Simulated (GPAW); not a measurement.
# GaSb3 (Fm-3m) in GPAW: a series of runs

The runs below take GaSb3 through relaxation of cell and atoms, with PBEsol.

Program: GPAW 26.7.0. These are calculated values, not measurements. Logs are shortened: lines on timing, memory, paths and dates and some standing lists are left out, and cuts for length are marked. The log counts tension as positive stress, the text compression.

### Step 1. The structure

It takes space group Fm-3m (No. 225, cubic). Conventional cell: a = 7.461 Å, b = 7.461 Å, c = 7.461 Å, α = 90.00°, β = 90.00°, γ = 90.00°. Sb (site symmetry m-3m) is surrounded by 8 Sb at 3.23 Å. Sb (site symmetry -43m) is surrounded by 4 Sb at 3.23 Å and 4 Ga at 3.23 Å. Around Ga (site symmetry m-3m) lie 8 Sb at 3.23 Å.

The cell comes from a database or a generator and needn't be the stable form of this composition.

### Step 2. Relaxation of cell and atoms, PBEsol

Input file run.py:

```python
from ase import Atoms
from ase.filters import FrechetCellFilter
from ase.io import write
from ase.optimize import BFGS
from gpaw import GPAW, PW, setup_paths

setup_paths.insert(0, '.')

atoms = Atoms(['Sb', 'Sb', 'Sb', 'Ga'],
              cell=[[0.0, 3.730595, 3.730595],
                    [3.730595, 0.0, 3.730595],
                    [3.730595, 3.730595, 0.0]],
              scaled_positions=[[0.5, 0.5, 0.5],
                                [0.75, 0.75, 0.75],
                                [0.25, 0.25, 0.25],
                                [0.0, 0.0, 0.0]],
              pbc=True)

calc = GPAW(mode=PW(600),
            xc='PBEsol',
            kpts={'size': (6, 6, 6), 'gamma': True},
            occupations={'name': 'fermi-dirac', 'width': 0.05},
            nbands=38,
            convergence={'density': 1e-05, 'forces': 0.0001},
            maxiter=150,
            txt='gpaw.txt')
atoms.calc = calc
opt = BFGS(FrechetCellFilter(atoms), trajectory='relax.traj', logfile='-')
done = opt.run(fmax=0.02, steps=60)
calc.write('gs.gpw')
write('result.traj', atoms)
print('Converged:', done)
print('Cell:', atoms.cell.cellpar().round(4))
print('Volume:', round(atoms.get_volume(), 4))
print(atoms.get_scaled_positions().round(5))
```

Potentials or basis: PAW data sets generated in the run's folder for this functional, pw.

Run with:

```
$ gpaw-setup -f PBEsol Ga Sb
$ OMP_NUM_THREADS=1 python run.py
```

gpaw.txt:

```text
__  _  _
 | _ |_)|_||  |
 |__||  | ||/\| - 26.7.0

Input parameters:
  mode=PW(ecut=600.0),
  convergence={'density': 1e-05, 'forces': 0.0001},
  kpts=MonkhorstPack(size=(6, 6, 6), gamma=True),
  maxiter=150,
  nbands=38,
  occupations=Occupations(name='fermi-dirac', width=0.05),
  xc=XC(name='PBEsol')

Diagonalizing LCAO Hamiltonian
Converting LCAO to pw mode

                         Sb

                   Sb

             Sb

       Ga

Atoms  # Å, Bohr magnetons
|   | symbol |        x |        y |        z |    initial magnetic moments |
|---|--------|----------|----------|----------|-----------------------------|
| 0 |     Sb | 3.730595 | 3.730595 | 3.730595 | ( 0.0000,  0.0000,  0.0000) |
| 1 |     Sb | 5.595892 | 5.595892 | 5.595892 | ( 0.0000,  0.0000,  0.0000) |
| 2 |     Sb | 1.865298 | 1.865298 | 1.865298 | ( 0.0000,  0.0000,  0.0000) |
| 3 |     Ga | 0.000000 | 0.000000 | 0.000000 | ( 0.0000,  0.0000,  0.0000) |

Unit cell  # Å
| periodic |        x |        y |        z |  lengths |    angles |
|----------|----------|----------|----------|----------|-----------|
|      yes | 0.000000 | 3.730595 | 3.730595 | 5.275858 | 60.000000 |
|      yes | 3.730595 | 0.000000 | 3.730595 | 5.275858 | 60.000000 |
|      yes | 3.730595 | 3.730595 | 0.000000 | 5.275858 | 60.000000 |

Number of symmetries: 48
Symmetry operations  # r_c * U_cc + t_c -> r_c
|    | kind |            matrix            |
|----|------|------------------------------|
|  0 |  σ   |  1, 0, 0,  1, 0,-1,  1,-1, 0 |
|  1 |  C2  |  1, 0, 0,  1,-1, 0,  1, 0,-1 |
|  2 |  E   |  1, 0, 0,  0, 1, 0,  0, 0, 1 |
|  3 |  σ   |  1, 0, 0,  0, 0, 1,  0, 1, 0 |
|  4 |  C4  |  1, 0,-1,  1, 0, 0,  1,-1, 0 |
|  5 |  S6  |  1, 0,-1,  1,-1, 0,  1, 0, 0 |
|  6 |  σ   |  1, 0,-1,  0, 1,-1,  0, 0,-1 |
|  7 |  C3  |  1, 0,-1,  0, 0,-1,  0, 1,-1 |
|  8 |  S6  |  1,-1, 0,  1, 0, 0,  1, 0,-1 |
[... 230 lines left out ...]
No gap
No difference between direct/indirect transitions

Stress tensor  # eV/Ang^3
|         x |         y |         z |
|-----------|-----------|-----------|
|  0.023466 | -0.000000 | -0.000000 |
| -0.000000 |  0.023466 |  0.000000 |
| -0.000000 |  0.000000 |  0.023466 |

Forces  # eV/Ang
|        x |        y |        z |
|----------|----------|----------|
| -0.00000 |  0.00000 |  0.00000 |  # Sb   0
| -0.00000 |  0.00000 | -0.00000 |  # Sb   1
|  0.00000 | -0.00000 | -0.00000 |  # Sb   2
[... 38 lines left out ...]
|  7 |  C3  |  1, 0,-1,  0, 0,-1,  0, 1,-1 |
|  8 |  S6  |  1,-1, 0,  1, 0, 0,  1, 0,-1 |
[... 231 lines left out ...]
Stress tensor  # eV/Ang^3
|        x |        y |        z |
|----------|----------|----------|
| 0.021775 | 0.000000 | 0.000000 |
| 0.000000 | 0.021775 | 0.000000 |
| 0.000000 | 0.000000 | 0.021775 |

Forces  # eV/Ang
|        x |       y |        z |
|----------|---------|----------|
|  0.00000 | 0.00000 |  0.00000 |  # Sb   0
|  0.00000 | 0.00000 | -0.00000 |  # Sb   1
|  0.00000 | 0.00000 |  0.00000 |  # Sb   2
| -0.00000 | 0.00000 |  0.00000 |  # Ga   3

Interpolating wave functions to new cell
[... 7 lines left out ...]
       Ga

Atoms  # Å, Bohr magnetons
|   | symbol |         x |         y |        z |    initial magnetic moments |
|---|--------|-----------|-----------|----------|-----------------------------|
| 0 |     Sb |  3.628088 |  3.628088 | 3.628088 | ( 0.0000,  0.0000,  0.0000) |
| 1 |     Sb |  5.442132 |  5.442132 | 5.442132 | ( 0.0000,  0.0000,  0.0000) |
| 2 |     Sb |  1.814044 |  1.814044 | 1.814044 | ( 0.0000,  0.0000,  0.0000) |
| 3 |     Ga | -0.000000 | -0.000000 | 0.000000 | ( 0.0000,  0.0000,  0.0000) |

Unit cell  # Å
| periodic |         x |        y |        z |  lengths |    angles |
|----------|-----------|----------|----------|----------|-----------|
|      yes | -0.000000 | 3.628088 | 3.628088 | 5.130891 | 60.000000 |
|      yes |  3.628088 | 0.000000 | 3.628088 | 5.130891 | 60.000000 |
|      yes |  3.628088 | 3.628088 | 0.000000 | 5.130891 | 60.000000 |

Number of symmetries: 48
Symmetry operations  # r_c * U_cc + t_c -> r_c
|    | kind |            matrix            |
|----|------|------------------------------|
|  0 |  σ   |  1, 0, 0,  1, 0,-1,  1,-1, 0 |
|  1 |  C2  |  1, 0, 0,  1,-1, 0,  1, 0,-1 |
|  2 |  E   |  1, 0, 0,  0, 1, 0,  0, 0, 1 |
|  3 |  σ   |  1, 0, 0,  0, 0, 1,  0, 1, 0 |
|  4 |  C4  |  1, 0,-1,  1, 0, 0,  1,-1, 0 |
|  5 |  S6  |  1, 0,-1,  1,-1, 0,  1, 0, 0 |
|  6 |  σ   |  1, 0,-1,  0, 1,-1,  0, 0,-1 |
|  7 |  C3  |  1, 0,-1,  0, 0,-1,  0, 1,-1 |
|  8 |  S6  |  1,-1, 0,  1, 0, 0,  1, 0,-1 |
[... 229 lines left out ...]
No gap
No difference between direct/indirect transitions

Stress tensor  # eV/Ang^3
|         x |         y |         z |
|-----------|-----------|-----------|
| -0.003474 |  0.000000 | -0.000000 |
|  0.000000 | -0.003474 |  0.000000 |
| -0.000000 |  0.000000 | -0.003474 |

Forces  # eV/Ang
|        x |        y |        z |
|----------|----------|----------|
|  0.00000 |  0.00000 |  0.00000 |  # Sb   0
| -0.00000 | -0.00000 |  0.00000 |  # Sb   1
| -0.00000 |  0.00000 |  0.00000 |  # Sb   2
| -0.00000 | -0.00000 | -0.00000 |  # Ga   3
[... 9 lines left out ...]
       Ga

Atoms  # Å, Bohr magnetons
|   | symbol |         x |         y |        z |    initial magnetic moments |
|---|--------|-----------|-----------|----------|-----------------------------|
| 0 |     Sb |  3.640102 |  3.640102 | 3.640102 | ( 0.0000,  0.0000,  0.0000) |
| 1 |     Sb |  5.460152 |  5.460152 | 5.460152 | ( 0.0000,  0.0000,  0.0000) |
| 2 |     Sb |  1.820051 |  1.820051 | 1.820051 | ( 0.0000,  0.0000,  0.0000) |
| 3 |     Ga | -0.000000 | -0.000000 | 0.000000 | ( 0.0000,  0.0000,  0.0000) |

Unit cell  # Å
| periodic |         x |         y |         z |  lengths |    angles |
|----------|-----------|-----------|-----------|----------|-----------|
|      yes | -0.000000 |  3.640102 |  3.640102 | 5.147881 | 60.000000 |
|      yes |  3.640102 | -0.000000 |  3.640102 | 5.147881 | 60.000000 |
|      yes |  3.640102 |  3.640102 | -0.000000 | 5.147881 | 60.000000 |

Number of symmetries: 48
Symmetry operations  # r_c * U_cc + t_c -> r_c
|    | kind |            matrix            |
|----|------|------------------------------|
|  0 |  σ   |  1, 0, 0,  1, 0,-1,  1,-1, 0 |
|  1 |  C2  |  1, 0, 0,  1,-1, 0,  1, 0,-1 |
|  2 |  E   |  1, 0, 0,  0, 1, 0,  0, 0, 1 |
|  3 |  σ   |  1, 0, 0,  0, 0, 1,  0, 1, 0 |
|  4 |  C4  |  1, 0,-1,  1, 0, 0,  1,-1, 0 |
|  5 |  S6  |  1, 0,-1,  1,-1, 0,  1, 0, 0 |
|  6 |  σ   |  1, 0,-1,  0, 1,-1,  0, 0,-1 |
|  7 |  C3  |  1, 0,-1,  0, 0,-1,  0, 1,-1 |
|  8 |  S6  |  1,-1, 0,  1, 0, 0,  1, 0,-1 |
[... 228 lines left out ...]
No gap
No difference between direct/indirect transitions

Stress tensor  # eV/Ang^3
|        x |         y |         z |
|----------|-----------|-----------|
| 0.000486 |  0.000000 |  0.000000 |
| 0.000000 |  0.000486 | -0.000000 |
| 0.000000 | -0.000000 |  0.000486 |

Forces  # eV/Ang
|        x |       y |        z |
|----------|---------|----------|
| -0.00000 | 0.00000 |  0.00000 |  # Sb   0
| -0.00000 | 0.00000 | -0.00000 |  # Sb   1
|  0.00000 | 0.00000 |  0.00000 |  # Sb   2
|  0.00000 | 0.00000 | -0.00000 |  # Ga   3

# Writing to gs.gpw (mode='')
```

stdout:

```text
Step          Energy          fmax
BFGS:    0      -17.049416        0.609175
BFGS:    1      -17.064596        0.561607
BFGS:    2      -17.142124        0.082954
BFGS:    3      -17.143679        0.011719
Converged: True
Cell: [ 5.1479  5.1479  5.1479 60.     60.     60.    ]
Volume: 96.4652
[[0.5  0.5  0.5 ]
 [0.75 0.75 0.75]
 [0.25 0.25 0.25]
 [0.   0.   0.  ]]
```

Wall time 2.5 min (1 thread of Arm Neoverse V2, shared host); peak memory 0.29 GiB.

Results:

- Free energy: -17.1437 eV
- Relaxed volume: 24.12 Å³/atom
- Relaxed cell: a = 5.148 Å, b = 5.148 Å, c = 5.148 Å, α = 60.00°, β = 60.00°, γ = 60.00°
- Space group after relaxing (to 0.05 Å): Fm-3m (No. 225)
- Energy gained by relaxing: 23.9 meV/atom
- Ionic steps: 4
- Pressure after relaxing: -0.1 GPa
- Band gap on the k mesh: none (metal or under the smearing width)

Step by step:
| step | energy change (eV) | largest force (eV/Å) | pressure (GPa) | volume (Å³) |
| --- | --- | --- | --- | --- |
| 1 | 0.0000 | 0.0000 | -3.76 | 103.84 |
| 2 | -0.0151 | 0.0000 | -3.49 | 103.16 |
| 3 | -0.0942 | 0.0000 | 0.56 | 95.51 |
| 4 | -0.0955 | 0.0000 | -0.08 | 96.47 |

Final structure:
```cif
data_structure
_symmetry_space_group_name_H-M 'P 1'
_symmetry_Int_Tables_number 1
_cell_length_a 5.1479
_cell_length_b 5.1479
_cell_length_c 5.1479
_cell_angle_alpha 60.000
_cell_angle_beta 60.000
_cell_angle_gamma 60.000
_cell_volume 96.47
loop_
_atom_site_label
_atom_site_type_symbol
_atom_site_fract_x
_atom_site_fract_y
_atom_site_fract_z
_atom_site_occupancy
Sb1 Sb 0.50000 0.50000 0.50000 1
Sb2 Sb 0.75000 0.75000 0.75000 1
Sb3 Sb 0.25000 0.25000 0.25000 1
Ga1 Ga 0.00000 0.00000 0.00000 1
```

Caveat: the real-space grid changes only in steps as the cell moves. The run has no spin-orbit coupling, so splittings on Sb are missing.

### Step 3. Relaxation of cell and atoms, PBEsol, target pressure 2 GPa, at which the enthalpy is minimised

run.py: that of step 2 with these lines changed.

```diff
@@ -4,2 +4,3 @@
 from ase.optimize import BFGS
+from ase.units import GPa
 from gpaw import GPAW, PW, setup_paths
@@ -27,3 +28,3 @@
 atoms.calc = calc
-opt = BFGS(FrechetCellFilter(atoms), trajectory='relax.traj', logfile='-')
+opt = BFGS(FrechetCellFilter(atoms, scalar_pressure=2 * GPa), trajectory='relax.traj', logfile='-')
 done = opt.run(fmax=0.02, steps=60)
```

Potentials or basis: PAW data sets generated in the run's folder for this functional, pw.

Run with:

```
$ gpaw-setup -f PBEsol Ga Sb
$ OMP_NUM_THREADS=1 python run.py
```

Run time: 3.1 min. Hardware: 1 thread of Arm Neoverse V2, shared host; peak memory 0.26 GiB.

The run converged. Its results:

```
Free energy                                            : -17.1265 eV
Relaxed volume                                         : 23.39 Å³/atom
Relaxed cell                                           : a = 5.096 Å, b = 5.096 Å, c = 5.096 Å, α = 60.00°, β = 60.00°, γ = 60.00°
Space group after relaxing (to 0.05 Å)                 : Fm-3m (No. 225)
Energy change on relaxing (the enthalpy is what falls) : -19.8 meV/atom
Ionic steps                                            : 5
Pressure after relaxing                                : 2.0 GPa
Band gap on the k mesh                                 : none (metal or under the smearing width)
```

Step by step:
| step | energy change (eV) | largest force (eV/Å) | pressure (GPa) | volume (Å³) |
| --- | --- | --- | --- | --- |
| 1 | 0.0000 | 0.0000 | -3.76 | 103.84 |
| 2 | -0.0226 | 0.0000 | -3.34 | 102.81 |
| 3 | -0.0505 | 0.0000 | 3.41 | 91.88 |
| 4 | -0.0826 | 0.0000 | 1.75 | 93.88 |
| 5 | -0.0790 | 0.0000 | 1.99 | 93.57 |

Final structure:
```
Sb Ga
1.0
     0.00000    3.60333    3.60333
     3.60333    0.00000    3.60333
     3.60333    3.60333    0.00000
Sb Ga
3 1
Direct
  0.50000 0.50000 0.50000
  0.75000 0.75000 0.75000
  0.25000 0.25000 0.25000
  0.00000 0.00000 0.00000
```

Levels at points of the mesh, in eV from the Fermi level:
| k point | band 20 | band 21 | band 22 | band 23 | band 24 | band 25 | band 26 | band 27 | band 28 | band 29 |
| --- | --- | --- | --- | --- | --- | --- | --- | --- | --- | --- |
| (0.00, 0.00, 0.00) | -3.02 | -3.02 | -2.82 | -2.81 | -2.81 | -2.81 | -1.01 | -1.01 | -1.01 | 3.22 |
| (0.50, 0.50, 0.00) | -5.89 | -5.89 | 0.88 | 1.08 | 1.08 | 1.27 | 1.92 | 1.92 | 2.24 | 3.90 |
| (0.50, 0.50, 0.50) | -4.08 | -4.08 | -3.09 | -3.09 | -0.27 | 0.07 | 2.09 | 2.09 | 2.92 | 2.92 |

Caveat: the real-space grid changes only in steps as the cell moves. The run has no spin-orbit coupling, so splittings on Sb are missing.

[end of part 1 of 2]
